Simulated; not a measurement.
# YSeF: a trial structure relaxed, part 2 of 3

Where does YSeF go from the start given, structure reported for this formula (Pnma, No. 62)?

DFT PBE, scalar-relativistic, plane waves, PAW.

## (3) Coarse relaxation

The input, input.yaml:

```yaml
crystal:
  lattice:
    - [9.912, 0.0, 0.0]
    - [0.0, 4.08, 0.0]
    - [0.0, 0.0, 6.314]
  atoms:
    - { symbol: "Y", position: [0.6647, 0.25, 0.4672] }
    - { symbol: "Y", position: [0.3353, 0.75, 0.5328] }
    - { symbol: "Y", position: [0.1647, 0.25, 0.0328] }
    - { symbol: "Y", position: [0.8353, 0.75, 0.9672] }
    - { symbol: Se, position: [0.9216, 0.25, 0.2668] }
    - { symbol: Se, position: [0.0784, 0.75, 0.7332] }
    - { symbol: Se, position: [0.4216, 0.25, 0.2332] }
    - { symbol: Se, position: [0.5784, 0.75, 0.7668] }
    - { symbol: F, position: [0.969, 0.75, 0.404] }
    - { symbol: F, position: [0.031, 0.25, 0.596] }
    - { symbol: F, position: [0.469, 0.75, 0.096] }
    - { symbol: F, position: [0.531, 0.25, 0.904] }
basis:
  ecutwfc: 420
kpoints:
  mp_grid: { grid: [2, 4, 4] }
hamiltonian:
  xc: pbe
scf:
  occupations: { method: gaussian, width: 0.1 }
  lower_state_search: "off"
output:
  forces: true
  stress: true
  eigenvalues: true
relax:
  adjacent_minimum: "off"
  f_tol: 0.04
  max_steps: 70
  cell: { stress_tol: 0.4 }
```

Started as:

```sh
$ dft run input.yaml --threads 1 --pin off --max-ram 2560MiB --backend cpu --events-out ev --progress --plain --runs-dir out
```

The program printed:

```text
Warning: RAYON_NUM_THREADS=1 ignored (pool sized by the plan → 1); use --threads N
Engine: dft, x86_64-unknown-linux-gnu
Pseudopotentials: kind: paw
Pseudopotential: Y, paw, valence charge 11, recommended cutoff 420 eV (normal), Y.paw
Pseudopotential: Se, paw, valence charge 16, recommended cutoff 420 eV (normal), Se.paw
Pseudopotential: F, paw, valence charge 7, recommended cutoff 420 eV (normal), F.paw
Functional definition: PBE
  parameter kappa = 0.804
  parameter beta = 0.06672455060314922
  exchange = pbe_x(kappa = kappa, mu = beta*pi^2/3)
  correlation = pbe_c(beta = beta)
Crystal: 12 atoms, lattice volume = 255.344 Å³
Basis set: ecut = 420 eV, 5013 PW (Γ), exchange–correlation on 144×60×90 points (8 copies of the dense FFT grid, shifted against one another)
Bands: 82, of which v1, the nominal top of the filled ones, is band 68 counted from 1 (67 counted from 0)
Symmetry: 8 space group operations
Space group: Pnma (ITA 62), of the structure as read, at distance tolerance 6.3e-5 Å
k-points: 18 of 32
Non-local potential: Y, projectors of the file, l = 0: 3, l = 1: 2, l = 2: 2, l = 3: 1
Non-local potential: Se, projectors of the file, l = 0: 2, l = 1: 2, l = 2: 3, l = 3: 1
Non-local potential: F, projectors of the file, l = 0: 2, l = 1: 2, l = 2: 1
PAW form: soft (Blöchl's): semilocal exchange-correlation on the pseudo side does not see the compensation charge
PAW one-centre angular grid: Y, 590 points (default); XC on 64 Gauss nodes
PAW one-centre angular grid: Se, 590 points (default); XC on 64 Gauss nodes
PAW one-centre angular grid: F, 110 points (default); XC on 64 Gauss nodes
Initial density: superposition of atomic densities (neutral atoms: chi_scale 0, normalization atom), corrected by the library's trained network
Initial wavefunctions: pseudopotential atomic-orbital guess
Functional: x = pbe(κ = 0.804, μ = 0.2195149727645171), c = pbe(β = 0.06672455060314922)
SCF iter   1: F=—  HF=-40506.395421 eV  |F-HF|=—  |Δ(HF+E_count)|=         —  Δρ=5.78e-3  dr2=6.81e-2  ethr=1.77e-3  ⟨swp⟩=5.7  Hψ=5409  notcnv=0
preconditioner: auto → LDOS  [insulator: Δε(μ)=0.115 eV  Ē_g=6.651 eV  σ=0.100 eV  W_gap=0.57  n_scr=64 (ndim 8)  ℏωp=17.4 eV  f_vac=0.022  D(μ)=0.83/eV (n_scr^D=2)  ε∞_Penn≈7.8  β→1.0]
SCF iter   2: F=—  HF=-40506.393741 eV  |F-HF|=—  |Δ(HF+E_count)|=   1.68e-3  Δρ=2.83e-3  dr2=3.48e-2  ethr=5.00e-5  ⟨swp⟩=2.0  Hψ=2254  notcnv=0
SCF iter   3: F=—  HF=-40506.389357 eV  |F-HF|=—  |Δ(HF+E_count)|=   4.38e-3  Δρ=1.00e-3  dr2=6.65e-3  ethr=2.56e-5  ⟨swp⟩=2.0  Hψ=1859  notcnv=0
SCF iter   4: F=—  HF=-40506.388292 eV  |F-HF|=—  |Δ(HF+E_count)|=   1.07e-3  Δρ=3.63e-4  dr2=4.63e-4  ethr=4.89e-6  ⟨swp⟩=2.1  Hψ=1765  notcnv=0
SCF iter   5: F=—  HF=-40506.388246 eV  |F-HF|=—  |Δ(HF+E_count)|=   4.56e-5  Δρ=6.26e-5  dr2=2.31e-5  ethr=3.41e-7  ⟨swp⟩=2.0  Hψ=1765  notcnv=0
SCF iter   6: F=—  HF=-40506.388491 eV  |F-HF|=—  |Δ(HF+E_count)|=   2.45e-4  Δρ=1.58e-5  dr2=1.38e-6  ethr=1.69e-8  ⟨swp⟩=2.2  Hψ=2614  notcnv=0
SCF iter   7: F=—  HF=-40506.388491 eV  |F-HF|=—  |Δ(HF+E_count)|=   4.16e-7  Δρ=7.01e-6  dr2=1.90e-7  ethr=1.02e-9  ⟨swp⟩=2.0  Hψ=2152  notcnv=0
SCF iter   8: F=-40506.388491 eV  HF=-40506.388491 eV  |F-HF|=7.37e-9  |Δ(HF+E_count)|=   2.64e-8  Δρ=1.81e-6  dr2=7.72e-9  ethr=7.35e-11  ⟨swp⟩=8.3  Hψ=5269  notcnv=0
SCF 1 converged in 8 iterations: F = -40506.388491 eV  dr2 = 7.72e-9
relax step   1: F+E_penalty+E_count = -40506.38849147 eV  Δ(F+E_penalty+E_count) = +0.000e0 eV  max|allowed force component| = 3.190e0 eV/Å  Δτ_max = 0.0000 Å  P = +7.015 GPa  Ω = 255.344 Å³  (8 SCF iters, dr2 threshold 1.00e-7 eV, accepted)
[... from here on, the SCF cycles and remarks between the steps are left out ...]
relax step   2: F+E_penalty+E_count = -40510.10386519 eV  Δ(F+E_penalty+E_count) = -3.715e0 eV  max|allowed force component| = 2.060e0 eV/Å  Δτ_max = 0.1722 Å  P = +3.725 GPa  Ω = 261.844 Å³  energy of the carried Pulay correction = -7.472e-3 eV  (9 SCF iters, dr2 threshold 1.20e-6 eV, accepted)
relax step   3: F+E_penalty+E_count = -40512.84415012 eV  Δ(F+E_penalty+E_count) = -2.740e0 eV  max|allowed force component| = 1.237e0 eV/Å  Δτ_max = 0.1531 Å  P = +2.763 GPa  Ω = 264.590 Å³  energy of the carried Pulay correction = -1.057e-2 eV  (9 SCF iters, dr2 threshold 1.20e-6 eV, accepted)
relax step   4: F+E_penalty+E_count = -40515.07403224 eV  Δ(F+E_penalty+E_count) = -2.230e0 eV  max|allowed force component| = 1.072e0 eV/Å  Δτ_max = 0.1103 Å  P = +1.843 GPa  Ω = 267.467 Å³  energy of the carried Pulay correction = -1.379e-2 eV  (8 SCF iters, dr2 threshold 1.20e-6 eV, accepted)
relax step   5: F+E_penalty+E_count = -40517.39037333 eV  Δ(F+E_penalty+E_count) = -2.316e0 eV  max|allowed force component| = 1.117e0 eV/Å  Δτ_max = 0.1277 Å  P = +1.777 GPa  Ω = 268.300 Å³  energy of the carried Pulay correction = -1.471e-2 eV  (8 SCF iters, dr2 threshold 1.20e-6 eV, accepted)
relax step   6: F+E_penalty+E_count = -40519.37727995 eV  Δ(F+E_penalty+E_count) = -1.987e0 eV  max|allowed force component| = 6.610e-1 eV/Å  Δτ_max = 0.1396 Å  P = +3.002 GPa  Ω = 268.801 Å³  energy of the carried Pulay correction = -1.526e-2 eV  (8 SCF iters, dr2 threshold 1.20e-6 eV, accepted)
relax step   7: F+E_penalty+E_count = -40520.73717632 eV  Δ(F+E_penalty+E_count) = -1.360e0 eV  max|allowed force component| = 7.346e-1 eV/Å  Δτ_max = 0.1342 Å  P = +0.749 GPa  Ω = 265.929 Å³  energy of the carried Pulay correction = -1.207e-2 eV  (8 SCF iters, dr2 threshold 1.20e-6 eV, accepted)
relax step   8: F+E_penalty+E_count = -40522.25476112 eV  Δ(F+E_penalty+E_count) = -1.518e0 eV  max|allowed force component| = 1.190e0 eV/Å  Δτ_max = 0.1483 Å  P = -1.556 GPa  Ω = 258.915 Å³  energy of the carried Pulay correction = -4.128e-3 eV  (8 SCF iters, dr2 threshold 1.20e-6 eV, accepted)
relax step   9: F+E_penalty+E_count = -40523.80842893 eV  Δ(F+E_penalty+E_count) = -1.554e0 eV  max|allowed force component| = 1.154e0 eV/Å  Δτ_max = 0.1534 Å  P = -0.438 GPa  Ω = 247.567 Å³  energy of the carried Pulay correction = +9.194e-3 eV  (8 SCF iters, dr2 threshold 1.20e-6 eV, accepted)
relax step  10: F+E_penalty+E_count = -40523.28884301 eV  Δ(F+E_penalty+E_count) = +5.196e-1 eV  max|allowed force component| = 2.739e0 eV/Å  Δτ_max = 0.1938 Å  P = +7.500 GPa  Ω = 238.612 Å³  energy of the carried Pulay correction = +2.014e-2 eV  (8 SCF iters, dr2 threshold 1.20e-6 eV, rejected (line search))
relax step  11: F+E_penalty+E_count = -40524.32738517 eV  Δ(F+E_penalty+E_count) = -5.190e-1 eV  max|allowed force component| = 6.711e-1 eV/Å  Δτ_max = 0.0965 Å  P = -1.202 GPa  Ω = 250.197 Å³  energy of the carried Pulay correction = +6.053e-3 eV  (10 SCF iters, accepted)
relax step  12: F+E_penalty+E_count = -40524.56527305 eV  Δ(F+E_penalty+E_count) = -2.379e-1 eV  max|allowed force component| = 2.232e-1 eV/Å  Δτ_max = 0.0973 Å  P = +0.106 GPa  Ω = 248.239 Å³  energy of the carried Pulay correction = +8.389e-3 eV  (8 SCF iters, dr2 threshold 1.20e-6 eV, accepted)
relax step  13: F+E_penalty+E_count = -40524.68859048 eV  Δ(F+E_penalty+E_count) = -1.233e-1 eV  max|allowed force component| = 1.522e-1 eV/Å  Δτ_max = 0.1500 Å  P = -0.207 GPa  Ω = 246.836 Å³  energy of the carried Pulay correction = +1.007e-2 eV  (8 SCF iters, dr2 threshold 1.20e-6 eV, accepted)
relax step  14: F+E_penalty+E_count = -40524.81060898 eV  Δ(F+E_penalty+E_count) = -1.220e-1 eV  max|allowed force component| = 2.617e-1 eV/Å  Δτ_max = 0.1703 Å  P = +0.342 GPa  Ω = 241.192 Å³  energy of the carried Pulay correction = +1.695e-2 eV  (8 SCF iters, dr2 threshold 1.20e-6 eV, accepted)
relax step  15: F+E_penalty+E_count = -40524.82327896 eV  Δ(F+E_penalty+E_count) = -1.267e-2 eV  max|allowed force component| = 2.442e-1 eV/Å  Δτ_max = 0.1430 Å  P = +0.426 GPa  Ω = 239.282 Å³  energy of the carried Pulay correction = +1.931e-2 eV  (8 SCF iters, dr2 threshold 1.20e-6 eV, accepted)
relax step  16: F+E_penalty+E_count = -40524.96766365 eV  Δ(F+E_penalty+E_count) = -1.444e-1 eV  max|allowed force component| = 2.041e-1 eV/Å  Δτ_max = 0.1583 Å  P = +0.358 GPa  Ω = 241.316 Å³  energy of the carried Pulay correction = +1.679e-2 eV  (8 SCF iters, dr2 threshold 1.20e-6 eV, accepted)
relax step  17: F+E_penalty+E_count = -40525.05686626 eV  Δ(F+E_penalty+E_count) = -8.920e-2 eV  max|allowed force component| = 8.198e-2 eV/Å  Δτ_max = 0.1596 Å  P = +0.574 GPa  Ω = 247.301 Å³  energy of the carried Pulay correction = +9.514e-3 eV  (8 SCF iters, dr2 threshold 1.20e-6 eV, accepted)
relax step  18: F+E_penalty+E_count = -40525.24165569 eV  Δ(F+E_penalty+E_count) = -1.848e-1 eV  max|allowed force component| = 2.374e-1 eV/Å  Δτ_max = 0.1962 Å  P = -0.250 GPa  Ω = 255.441 Å³  energy of the carried Pulay correction = -1.121e-4 eV  (8 SCF iters, dr2 threshold 1.20e-6 eV, accepted)
relax step  19: F+E_penalty+E_count = -40525.54424940 eV  Δ(F+E_penalty+E_count) = -3.026e-1 eV  max|allowed force component| = 2.998e-1 eV/Å  Δτ_max = 0.1962 Å  P = -0.220 GPa  Ω = 261.818 Å³  energy of the carried Pulay correction = -7.443e-3 eV  (8 SCF iters, dr2 threshold 1.20e-6 eV, accepted)
relax step  20: F+E_penalty+E_count = -40525.68213293 eV  Δ(F+E_penalty+E_count) = -1.379e-1 eV  max|allowed force component| = 2.580e-1 eV/Å  Δτ_max = 0.1999 Å  P = -0.705 GPa  Ω = 268.228 Å³  energy of the carried Pulay correction = -1.463e-2 eV  (8 SCF iters, dr2 threshold 1.20e-6 eV, accepted)
relax step  21: F+E_penalty+E_count = -40524.45653808 eV  Δ(F+E_penalty+E_count) = +1.226e0 eV  max|allowed force component| = 1.686e0 eV/Å  Δτ_max = 0.1986 Å  P = +5.531 GPa  Ω = 262.239 Å³  energy of the carried Pulay correction = -7.920e-3 eV  (8 SCF iters, dr2 threshold 1.20e-6 eV, rejected (line search))
relax step  22: F+E_penalty+E_count = -40525.72677920 eV  Δ(F+E_penalty+E_count) = -4.465e-2 eV  max|allowed force component| = 9.082e-2 eV/Å  Δτ_max = 0.0629 Å  P = +0.748 GPa  Ω = 266.096 Å³  energy of the carried Pulay correction = -1.226e-2 eV  (10 SCF iters, accepted)
relax step  23: F+E_penalty+E_count = -40525.74686752 eV  Δ(F+E_penalty+E_count) = -2.009e-2 eV  max|allowed force component| = 2.041e-2 eV/Å  Δτ_max = 0.0241 Å  P = -0.114 GPa  Ω = 267.206 Å³  energy of the carried Pulay correction = -1.350e-2 eV  (7 SCF iters, dr2 threshold 1.20e-6 eV, accepted)
relax step  24: F+E_penalty+E_count = -40526.54705253 eV  Δ(F+E_penalty+E_count) = -8.002e-1 eV  max|allowed force component| = 1.450e-2 eV/Å  Δτ_max = 0.0000 Å  P = +2.944 GPa  Ω = 267.206 Å³  stress off target by 6.94e0 GPa  SCF on the basis re-selected at this cell (its energy is not comparable with the rows above)  (7 SCF iters)
relax step  25: F+E_penalty+E_count = -40526.80814281 eV  Δ(F+E_penalty+E_count) = -2.611e-1 eV  max|allowed force component| = 4.826e-2 eV/Å  Δτ_max = 0.0451 Å  P = +1.572 GPa  Ω = 271.515 Å³  energy of the carried Pulay correction = -5.684e-3 eV  (7 SCF iters, dr2 threshold 1.20e-6 eV, accepted)
relax step  26: F+E_penalty+E_count = -40526.94699784 eV  Δ(F+E_penalty+E_count) = -1.389e-1 eV  max|allowed force component| = 7.398e-2 eV/Å  Δτ_max = 0.1090 Å  P = -0.401 GPa  Ω = 279.329 Å³  energy of the carried Pulay correction = -1.770e-2 eV  (7 SCF iters, dr2 threshold 1.20e-6 eV, accepted)
relax step  27: F+E_penalty+E_count = -40526.95276357 eV  Δ(F+E_penalty+E_count) = -5.766e-3 eV  max|allowed force component| = 7.100e-2 eV/Å  Δτ_max = 0.0231 Å  P = +0.335 GPa  Ω = 276.454 Å³  energy of the carried Pulay correction = -1.341e-2 eV  (7 SCF iters, dr2 threshold 1.20e-6 eV, accepted)
relax step  28: F+E_penalty+E_count = -40526.95901066 eV  Δ(F+E_penalty+E_count) = -6.247e-3 eV  max|allowed force component| = 1.126e-2 eV/Å  Δτ_max = 0.0091 Å  P = +0.011 GPa  Ω = 276.748 Å³  energy of the carried Pulay correction = -1.373e-2 eV  (5 SCF iters, dr2 threshold 1.20e-6 eV, accepted)
relax step  29: F+E_penalty+E_count = -40526.99628400 eV  Δ(F+E_penalty+E_count) = -3.727e-2 eV  max|allowed force component| = 1.149e-2 eV/Å  Δτ_max = 0.0000 Å  P = +0.157 GPa  Ω = 276.748 Å³  stress off target by 4.69e-1 GPa  SCF on the basis re-selected at this cell (its energy is not comparable with the rows above)  (6 SCF iters)
relax step  30: F+E_penalty+E_count = -40526.99865650 eV  Δ(F+E_penalty+E_count) = -2.372e-3 eV  max|allowed force component| = 3.567e-3 eV/Å  Δτ_max = 0.0122 Å  P = -0.058 GPa  Ω = 277.096 Å³  energy of the carried Pulay correction = -4.208e-4 eV  (6 SCF iters, dr2 threshold 5.49e-7 eV, accepted)
relax step  31: F+E_penalty+E_count = -40526.99930458 eV  Δ(F+E_penalty+E_count) = -6.481e-4 eV  max|allowed force component| = 3.539e-3 eV/Å  Δτ_max = 0.0000 Å  P = -0.056 GPa  Ω = 277.096 Å³  stress off target by 6.66e-2 GPa  SCF on the basis re-selected at this cell (its energy is not comparable with the rows above)  (4 SCF iters)
basis re-selected at this cell: Δ(F+E_penalty+E_count) = -6.481e-4 eV, ΔP = +0.002 GPa vs the last step (what re-selecting the basis moved, of the pressure what is left beyond the Pulay correction that the steps carried, after the strain that the cell walked since its last selection, with what the two solves' SCF thresholds leave and, on support functions, any second-order correction that the steps lacked; it is no measure of the basis error at this ecutwfc). This SCF's stress stands 6.66e-2 GPa from its target on what of the cell is left free (relax.cell.stress_tol is 4.00e-1 GPa) and its largest allowed force component is 3.54e-3 eV/Å (relax.f_tol is 4.00e-2 eV/Å): within both
SCF converged after 4 iterations
Free energy (F): -40526.999305 eV
Harris-Foulkes:  -40526.999305 eV  (|F-HF|=1.22e-8)
Internal energy: -40526.999305 eV  (E = F + TS)
E sigma→0 (E₀):  -40526.999305 eV
Fermi energy:    7.900936 eV
--- Per-component energies (eV) ---
  E_band       = -2229.444548
  E_kinetic    = 2520.859780
  E_local      = -15541.859577  (includes V_loc(G=0)·N_el)
  E_nonlocal   = -1895.910777
  E_hartree    = 6944.029323
  E_xc         = -1434.933966
  E_vxc        = -1605.071768  (∫ρ·V_xc dr)
  E_paw        = -19745.457083  (= ΣΔE_a)
  E_vpaw       = 404.468956  (= ΣTr[D̂ρ^β])
  E_aug_tail   = 0.006009  (compensation charges beyond the density's cutoff)
  E_ewald      = -11373.733015
  E_smearing   = -0.000000  (= −TS)
  E_closure    = 0.000000  (closes the sum)
  Σ components = -40526.999305   (vs F -40526.999305, Δ=0.00e0)
--- Forces (eV/Å), atoms counted from 1 ---
  atom   1  Y      0.00353893     0.00000000    -0.00299627
  atom   2  Y     -0.00353893    -0.00000000     0.00299627
  atom   3  Y      0.00353893    -0.00000000     0.00299627
  atom   4  Y     -0.00353893     0.00000000    -0.00299627
  atom   5  Se    -0.00170610     0.00000000    -0.00063767
  atom   6  Se     0.00170610     0.00000000     0.00063767
  atom   7  Se    -0.00170610     0.00000000     0.00063767
  atom   8  Se     0.00170610     0.00000000    -0.00063767
  atom   9  F     -0.00206287     0.00000000    -0.00026213
  atom  10  F      0.00206287     0.00000000     0.00026213
  atom  11  F     -0.00206287     0.00000000     0.00026213
  atom  12  F      0.00206287     0.00000000    -0.00026213
  max |Σ_I F_I| component: 8.13e-19 eV/Å
--- Stress (GPa, compression-positive) ---
       -0.036793       0.000000       0.000000
        0.000000      -0.063719       0.000000
        0.000000       0.000000      -0.066639
  P = ⅓ Tr σ = -0.0557 GPa (-0.557 kbar)
--- Band table (eV; the first three rows and the last of 18) ---
  k-point 0: bands = ["-39.2409", "-39.2407", "-39.2406", "-39.2405", "-39.2338", "-39.2338", "-39.2337", "-39.2337", "-39.2233", "-39.2233", "-39.2229", "-39.2229", "-39.2138", "-39.2138", "-39.2137", "-39.2137", "-39.2099", "-39.2099", "-39.2099", "-39.2098", "-35.5318", "-35.5275", "-35.5138", "-35.5129", "-17.8757", "-17.8428", "-16.7788", "-16.7270", "-15.5595", "-15.5581", "-15.5494", "-15.5450", "-15.5170", "-15.5132", "-15.5114", "-15.4994", "-15.3607", "-15.3474", "-13.9883", "-13.9843", "-5.0048", "-4.6285", "-4.5779", "-4.5245", "0.7106", "0.7419", "1.4545", "1.4669", "1.7039", "1.9108", "1.9879", "1.9950", "2.0511", "2.1042", "2.1454", "2.4014", "4.4440", "4.5467", "4.6634", "4.6737", "5.0137", "5.0605", "5.4655", "5.7152", "5.7279", "5.8383", "6.0519", "6.5257", "9.7072", "9.7096", "10.0626", "10.1154", "10.3287", "10.4382", "10.6102", "10.7499", "10.9053", "10.9196", "11.0354", "11.0597", "11.0790", "11.2008"]
[... 3 lines left out ...]
--- Relaxed structure (28 steps of the walk, 26 accepted, 3 SCFs on fresh bases) ---
  F+E_penalty+E_count = -40526.99930458 eV   max|allowed force component| = 3.539e-3 eV/Å   (the final SCF, on the basis selected at the relaxed cell)
  cell:  # Å, volume = 277.0959 Å³
    - [7.642150294484452, -1.4330658859836498e-32, 1.021487741566149e-16]
    - [-7.22250877282299e-33, 5.504010779107094, 2.4462024906131815e-33]
    - [6.506934624948209e-17, 3.785618266110693e-33, 6.5877219523334025]
  atoms:
    - { symbol: Y, position: [0.6393977960032271, 0.24999999999999997, 0.6940778834239059] }
    - { symbol: Y, position: [0.36060220399677284, 0.7499999999999999, 0.30592211657609386] }
    - { symbol: Y, position: [0.13939779600322713, 0.24999999999999997, -0.19407788342390617] }
    - { symbol: Y, position: [0.860602203996773, 0.7499999999999999, 1.194077883423906] }
    - { symbol: Se, position: [0.8391621503667263, 0.24999999999999997, 0.07903355377149154] }
    - { symbol: Se, position: [0.1608378496332735, 0.7499999999999999, 0.9209664462285082] }
    - { symbol: Se, position: [0.33916215036672637, 0.24999999999999997, 0.42096644622850843] }
    - { symbol: Se, position: [0.6608378496332731, 0.7499999999999999, 0.5790335537714915] }
    - { symbol: F, position: [1.0829108620153638, 0.7499999999999999, 0.3986578355861252] }
    - { symbol: F, position: [-0.08291086201536357, 0.24999999999999997, 0.6013421644138746] }
    - { symbol: F, position: [0.5829108620153638, 0.7499999999999999, 0.10134216441387442] }
    - { symbol: F, position: [0.41708913798463626, 0.24999999999999997, 0.8986578355861254] }
```

Run time: 7.5 min. Hardware: 1 thread of Intel Xeon 6975P-C (Granite Rapids), shared host; peak memory 0.78 GiB.

Relaxation path:

```
step  E - E(step 1) (eV/cell)  largest force component (eV/Å)  pressure (GPa)  volume (Å³)
   1                   0.0000                          3.1899            7.02       255.34
   2                  -3.7154                          2.0598            3.72       261.84
   3                  -6.4557                          1.2369            2.76       264.59
   4                  -8.6855                          1.0721            1.84       267.47
   5                 -11.0019                          1.1172            1.78       268.30
   6                 -12.9888                          0.6610            3.00       268.80
   7                 -14.3487                          0.7346            0.75       265.93
   8                 -15.8663                          1.1904           -1.56       258.92
   9                 -17.4199                          1.1537           -0.44       247.57
  10                 -16.9004                          2.7388            7.50       238.61
  11                 -17.9389                          0.6711           -1.20       250.20
  12                 -18.1768                          0.2232            0.11       248.24
  13                 -18.3001                          0.1522           -0.21       246.84
  14                 -18.4221                          0.2617            0.34       241.19
  15                 -18.4348                          0.2442            0.43       239.28
  16                 -18.5792                          0.2041            0.36       241.32
  17                 -18.6684                          0.0820            0.57       247.30
  18                 -18.8532                          0.2374           -0.25       255.44
  19                 -19.1558                          0.2998           -0.22       261.82
  20                 -19.2936                          0.2580           -0.71       268.23
  21                 -18.0680                          1.6860            5.53       262.24
  22                 -19.3383                          0.0908            0.75       266.10
  23                 -19.3584                          0.0204           -0.11       267.21
  24                 -20.1586                          0.0145            2.94       267.21
  25                 -20.4197                          0.0483            1.57       271.52
  26                 -20.5585                          0.0740           -0.40       279.33
  27                 -20.5643                          0.0710            0.34       276.45
  28                 -20.5705                          0.0113            0.01       276.75
  29                 -20.6078                          0.0115            0.16       276.75
  30                 -20.6102                          0.0036           -0.06       277.10
  31                 -20.6108                          0.0035           -0.06       277.10
```

Step 1 is the start. Steps 24, 29, 31 each repeat the geometry before them on a plane-wave basis chosen anew, so the energy can jump there without any move. Steps 10, 21 were tried and not accepted.

|  | before | after | change |
| --- | --- | --- | --- |
| a (Å) | 9.912 | 7.642 | -22.9 % |
| b (Å) | 4.080 | 5.504 | +34.9 % |
| c (Å) | 6.314 | 6.588 | +4.3 % |
| volume (Å³/atom) | 21.28 | 23.09 | +8.5 % |
| shortest distance (Å) | 2.266 | 2.169 | -4.3 % |
| space group (0.01 Å) | Pnma | Pnma | same |

The run keeps the 8 symmetry operations of the start, so it could not have lowered the symmetry.

[end of part 2 of 3]
